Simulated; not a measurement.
# In2Au: energies, forces and stress near the listed structure

How do energy, forces, pressure and gap of In2Au change under moves of single atoms, further strains and shifts, distortions that keep the symmetry, other functionals? Each case is one self-consistent run.

Method: DFT PBE, scalar-relativistic, plane waves, PAW.

2 further runs of the same task are left out: 1 that didn't finish, 1 set aside as unsound or not needed.

### Step 1. The structure to begin with

It takes space group Fm-3m (No. 225, cubic). Conventional cell: a = 6.502 Å, b = 6.502 Å, c = 6.502 Å, α = 90.00°, β = 90.00°, γ = 90.00°. In (site symmetry -43m) has 4 Au at 2.82 Å as nearest neighbours. Au (site symmetry m-3m) is surrounded by 8 In at 2.82 Å.

Structure file:

```
CELL_PARAMETERS angstrom
0.00000 3.25100 3.25100
3.25100 0.00000 3.25100
3.25100 3.25100 0.00000
ATOMIC_POSITIONS crystal
In 0.25000 0.25000 0.25000
In 0.75000 0.75000 0.75000
Au 0.00000 0.00000 0.00000
```

The structure comes from the Crystallography Open Database.

### Step 2. A change within a subgroup

Against the listed cell: strain xx, yy, zz, yz, xz, xy = +4.8, +3.3, +4.8, +0.0, +0.0, +0.0 %.

Contents of input.yaml:

```yaml
crystal:
  lattice:
    - [0.0, 3.35779535, 3.40656035]
    - [3.40656035, 0.0, 3.40656035]
    - [3.40656035, 3.35779535, 0.0]
  atoms:
    - { symbol: In, position: [0.25, 0.25, 0.25] }
    - { symbol: In, position: [0.75, 0.75, 0.75] }
    - { symbol: Au, position: [0.0, 0.0, 0.0] }
basis:
  ecutwfc: 420
kpoints:
  mp_grid: { grid: [10, 10, 10] }
hamiltonian:
  xc: pbe
scf:
  occupations: { method: gaussian, width: 0.1 }
output:
  forces: true
  stress: true
  eigenvalues: true
```

Started as:

```
$ dft run input.yaml --threads 1 --pin off --max-ram 1331MiB --backend cpu --events-out ev --progress --plain --runs-dir out
```

Standard output (excerpt; [...] marks lines left out):

```text
Warning: RAYON_NUM_THREADS=1 ignored (pool sized by the plan → 1); use --threads N
[...]
Pseudopotentials: kind: paw
Pseudopotential: In, paw, valence charge 13, recommended cutoff 420 eV (normal), In.paw
Pseudopotential: Au, paw, valence charge 19, recommended cutoff 420 eV (normal), Au.paw
Functional definition: PBE
[...]
Crystal: 3 atoms, lattice volume = 77.932 Å³
Basis set: ecut = 420 eV, 1463 PW (Γ), exchange–correlation on 64×72×64 points (8 copies of the dense FFT grid, shifted against one another)
Bands: 27, of which v1, the nominal top of the filled ones, is band 23 counted from 1 (22 counted from 0)
Symmetry: 16 space group operations
Space group: I4/mmm (ITA 139), of the structure as read, at distance tolerance 4.3e-5 Å
k-points: 102 of 1000
[...]
SCF iter   1: F=—  HF=-24345.729592 eV  |F-HF|=—  |Δ(HF+E_count)|=         —  Δρ=1.47e-3  dr2=1.56e-3  ethr=1.77e-3  ⟨swp⟩=6.0  Hψ=11231  notcnv=0
[...]
SCF iter   6: F=-24345.730332 eV  HF=-24345.730332 eV  |F-HF|=1.10e-9  |Δ(HF+E_count)|=   5.33e-8  Δρ=2.59e-6  dr2=7.66e-9  ethr=2.22e-10  ⟨swp⟩=6.6  Hψ=12165  notcnv=0
[...]
SCF converged after 6 iterations
Free energy (F): -24345.730332 eV
[...]
E sigma→0 (E₀):  -24345.726760 eV
Entropy (-TS):   -0.007144 eV (-2.381 meV/atom)
Fermi energy:    10.927970 eV
[...]
--- Forces (eV/Å), atoms counted from 1 ---
  atom   1  In     0.00000000     0.00000000     0.00000000
  atom   2  In     0.00000000    -0.00000000    -0.00000000
  atom   3  Au     0.00000000    -0.00000000    -0.00000000
[...]
--- Stress (GPa, compression-positive) ---
       -1.983244       0.000000       0.000000
       -0.000000      -1.667591       0.000000
        0.000000       0.000000      -1.983244
  P = ⅓ Tr σ = -1.8780 GPa (-18.780 kbar)
--- Band table (eV; the first three rows and the last of 102) ---
  k-point 0: bands = ["-95.0567", "-46.4742", "-46.4742", "-46.4707", "-3.7688", "-3.7509", "-3.6535", "-3.6535", "-3.6434", "-3.4610", "-3.4547", "-3.4547", "-3.3238", "-3.3126", "1.8467", "5.8889", "5.8970", "5.8970", "6.5788", "6.5941", "10.6084", "13.6170", "13.7741", "13.7741", [...]
[...]
```

It took 20 s on 1 thread of an x86-64 CPU, shared host; peak memory 0.48 GiB.

### Step 3. A change within the space group

What differs from the listed cell: strain xx, yy, zz, yz, xz, xy = +1.7, +1.7, +1.7, +0.0, +0.0, +0.0 %.

input.yaml: that of step 2 with these lines changed.

```diff
@@ -2,5 +2,5 @@
   lattice:
-    - [0.0, 3.35779535, 3.40656035]
-    - [3.40656035, 0.0, 3.40656035]
-    - [3.40656035, 3.35779535, 0.0]
+    - [0.0, 3.3049666, 3.3049666]
+    - [3.3049666, 0.0, 3.3049666]
+    - [3.3049666, 3.3049666, 0.0]
   atoms:
@@ -12,3 +12,3 @@
 kpoints:
-  mp_grid: { grid: [10, 10, 10] }
+  mp_grid: { grid: [12, 12, 12] }
 hamiltonian:
```

Started as:

```
$ dft run input.yaml --threads 1 --pin off --max-ram 1331MiB --backend cpu --events-out ev --progress --plain --runs-dir out
```

Standard output (excerpt; [...] marks lines left out):

```text
Warning: RAYON_NUM_THREADS=1 ignored (pool sized by the plan → 1); use --threads N
[...]
[... 4 set-up lines as earlier in the session ...]
[...]
Crystal: 3 atoms, lattice volume = 72.199 Å³
Basis set: ecut = 420 eV, 1411 PW (Γ), exchange–correlation on 64×64×64 points (8 copies of the dense FFT grid, shifted against one another)
Bands: 27, of which v1, the nominal top of the filled ones, is band 23 counted from 1 (22 counted from 0)
Symmetry: 48 space group operations
Space group: Fm-3m (ITA 225), of the structure as read, at distance tolerance 4.2e-5 Å
k-points: 72 of 1728
[...]
SCF iter   1: F=—  HF=-24345.729892 eV  |F-HF|=—  |Δ(HF+E_count)|=         —  Δρ=1.41e-3  dr2=1.13e-3  ethr=1.77e-3  ⟨swp⟩=5.9  Hψ=7859  notcnv=0
[...]
SCF iter   6: F=-24345.730853 eV  HF=-24345.730853 eV  |F-HF|=8.84e-10  |Δ(HF+E_count)|=   7.40e-8  Δρ=2.46e-6  dr2=2.95e-9  ethr=2.22e-10  ⟨swp⟩=6.8  Hψ=8534  notcnv=0
[...]
SCF converged after 6 iterations
Free energy (F): -24345.730853 eV
[...]
E sigma→0 (E₀):  -24345.727622 eV
Entropy (-TS):   -0.006463 eV (-2.154 meV/atom)
Fermi energy:    12.182600 eV
[...]
--- Forces (eV/Å), atoms counted from 1 ---
  atom   1  In     0.00000000     0.00000000     0.00000000
  atom   2  In     0.00000000     0.00000000    -0.00000000
  atom   3  Au    -0.00000000    -0.00000000    -0.00000000
[...]
--- Stress (GPa, compression-positive) ---
        2.231274       0.000000       0.000000
        0.000000       2.231274       0.000000
        0.000000       0.000000       2.231274
  P = ⅓ Tr σ = 2.2313 GPa (22.313 kbar)
--- Band table (eV; the first three rows and the last of 72) ---
[... band rows left out ...]
[...]
```

Run time: 13 s. Hardware: 1 thread of an x86-64 CPU, shared host; peak memory 0.44 GiB.

### Step 4. Changed: xc_grid 1, mp_grid.grid [15, 15, 15], dispersion d3bjatm

input.yaml: that of step 3 with these lines changed.

```diff
@@ -11,6 +11,8 @@
   ecutwfc: 420
+  xc_grid: 1
 kpoints:
-  mp_grid: { grid: [12, 12, 12] }
+  mp_grid: { grid: [15, 15, 15] }
 hamiltonian:
   xc: pbe
+  dispersion: d3bjatm
 scf:
@@ -19,3 +21,3 @@
   forces: true
+  eigenvalues: true
   stress: true
-  eigenvalues: true
```

Started as:

```
$ dft run input.yaml --threads 1 --pin off --max-ram 1331MiB --backend cpu --events-out ev --progress --plain --runs-dir out
```

Standard output (excerpt; [...] marks lines left out):

```text
Warning: RAYON_NUM_THREADS=1 ignored (pool sized by the plan → 1); use --threads N
[...]
[... 4 set-up lines as earlier in the session ...]
[...]
Crystal: 3 atoms, lattice volume = 72.199 Å³
Basis set: ecut = 420 eV, 1411 PW (Γ)
Bands: 27, of which v1, the nominal top of the filled ones, is band 23 counted from 1 (22 counted from 0)
[... 2 set-up lines as earlier in the session ...]
k-points: 120 of 3375
[...]
SCF iter   1: F=—  HF=-24346.851956 eV  |F-HF|=—  |Δ(HF+E_count)|=         —  Δρ=1.39e-3  dr2=1.16e-3  ethr=1.77e-3  ⟨swp⟩=6.0  Hψ=13138  notcnv=0
[...]
SCF iter   7: F=-24346.852888 eV  HF=-24346.852888 eV  |F-HF|=2.69e-10  |Δ(HF+E_count)|=   3.70e-7  Δρ=4.33e-6  dr2=1.32e-8  ethr=2.22e-10  ⟨swp⟩=4.2  Hψ=14929  notcnv=0
[...]
SCF converged after 7 iterations
Free energy (F): -24346.852888 eV
[...]
E sigma→0 (E₀):  -24346.850481 eV
Entropy (-TS):   -0.004815 eV (-1.605 meV/atom)
Fermi energy:    12.189430 eV
[...]
--- Forces (eV/Å), atoms counted from 1 ---
  atom   1  In    -0.00000000     0.00000000    -0.00000000
  atom   2  In    -0.00000000    -0.00000000     0.00000000
  atom   3  Au    -0.00000000    -0.00000000    -0.00000000
[...]
--- Stress (GPa, compression-positive) ---
       -0.343032      -0.000000       0.000000
        0.000000      -0.343032       0.000000
        0.000000      -0.000000      -0.343032
  P = ⅓ Tr σ = -0.3430 GPa (-3.430 kbar)
--- Band table (eV; the first three rows and the last of 120) ---
  k-point 0: bands = ["-94.1191", "-45.5369", "-45.5369", "-45.5369", "-2.6722", "-2.6722", "-2.5377", "-2.5377", "-2.5377", "-2.2965", "-2.2965", "-2.2965", "-2.1226", "-2.1226", "2.5125", "6.7403", "6.7403", "6.7403", "7.5291", "7.5291", "12.2205", "15.1274", "15.1274", "15.1274", [...]
[...]
```

It took 22 s on 1 thread of an x86-64 CPU, shared host; peak memory 0.48 GiB.

| run | ending | energy change | pressure (GPa) | gap (eV) | force (eV/Å) | cycles | time |
| --- | --- | --- | --- | --- | --- | --- | --- |
| step 3 | converged | 0 | 2.2 | 0.00 | 0.00 | 6 | 13 s |
| variant | converged | -374.0 meV/atom (offset of the dispersion model) | -0.3 | 0.00 | 0.00 | 7 | 22 s |

Changing the numerical grids, k-point mesh and dispersion term moves the energy by -374.0 meV/atom, and the pressure goes from 2.2 to -0.3 GPa. Cost: 7 SCF cycles against 6, 22 s against 13 s.

### Step 5. Another functional, on a distorted cell: PBEsol

What differs from the listed cell: strain xx, yy, zz, yz, xz, xy = -3.8, -3.8, -3.8, +0.0, +0.0, +0.0 %.

input.yaml: that of step 3 with these lines changed.

```diff
@@ -2,5 +2,5 @@
   lattice:
-    - [0.0, 3.3049666, 3.3049666]
-    - [3.3049666, 0.0, 3.3049666]
-    - [3.3049666, 3.3049666, 0.0]
+    - [0.0, 3.12716941, 3.12716941]
+    - [3.12716941, 0.0, 3.12716941]
+    - [3.12716941, 3.12716941, 0.0]
   atoms:
@@ -14,3 +14,3 @@
 hamiltonian:
-  xc: pbe
+  xc: pbesol
 scf:
@@ -21 +21,2 @@
   eigenvalues: true
+  populations: true
```

Started as:

```
$ dft run input.yaml --threads 1 --pin off --max-ram 1331MiB --backend cpu --events-out ev --progress --plain --runs-dir out
```

Standard output (excerpt; [...] marks lines left out):

```text
Warning: RAYON_NUM_THREADS=1 ignored (pool sized by the plan → 1); use --threads N
[...]
[... 3 set-up lines as earlier in the session ...]
Functional definition: PBEsol
[...]
Crystal: 3 atoms, lattice volume = 61.162 Å³
Basis set: ecut = 420 eV, 1243 PW (Γ), exchange–correlation on 60×60×60 points (8 copies of the dense FFT grid, shifted against one another)
Bands: 27, of which v1, the nominal top of the filled ones, is band 23 counted from 1 (22 counted from 0)
[... 1 set-up line as earlier in the session ...]
Space group: Fm-3m (ITA 225), of the structure as read, at distance tolerance 3.9e-5 Å
k-points: 72 of 1728
[...]
SCF iter   1: F=—  HF=-24058.350862 eV  |F-HF|=—  |Δ(HF+E_count)|=         —  Δρ=4.95e-3  dr2=1.89e-2  ethr=1.77e-3  ⟨swp⟩=5.8  Hψ=7859  notcnv=0
[...]
SCF iter   7: F=-24058.346609 eV  HF=-24058.346609 eV  |F-HF|=2.97e-8  |Δ(HF+E_count)|=   1.80e-7  Δρ=6.96e-6  dr2=4.44e-8  ethr=2.22e-10  ⟨swp⟩=6.9  Hψ=9151  notcnv=0
[...]
SCF converged after 7 iterations
Free energy (F): -24058.346609 eV
[...]
E sigma→0 (E₀):  -24058.344179 eV
Entropy (-TS):   -0.004859 eV (-1.620 meV/atom)
Fermi energy:    15.069307 eV
[...]
--- Forces (eV/Å), atoms counted from 1 ---
  atom   1  In    -0.00000000    -0.00000000     0.00000000
  atom   2  In    -0.00000000     0.00000000     0.00000000
  atom   3  Au    -0.00000000     0.00000000     0.00000000
[...]
--- Stress (GPa, compression-positive) ---
       13.775671       0.000000      -0.000000
       -0.000000      13.775671       0.000000
       -0.000000      -0.000000      13.775671
  P = ⅓ Tr σ = 13.7757 GPa (137.757 kbar)
--- Band table (eV; the first three rows and the last of 72) ---
[... band rows left out ...]
[...]
--- Löwdin populations: 3 sites ---
  site symbol       q [e]
     0     In     13.2618
     1     In     13.2618
     2     Au     18.3134
  spilling = 0.003622 (of n_electrons = 45.000000)
```

Run time: 12 s. Hardware: 1 thread of an x86-64 CPU, shared host; peak memory 0.41 GiB.

Site by site:

| atom | Löwdin electrons |
| --- | --- |
| In1 | 13.26 |
| In2 | 13.26 |
| Au3 | 18.31 |

The Löwdin counts miss 0.16 of the 45 electrons, which the atomic orbitals do not span, so they are no charges.

[end of part 1 of 2]
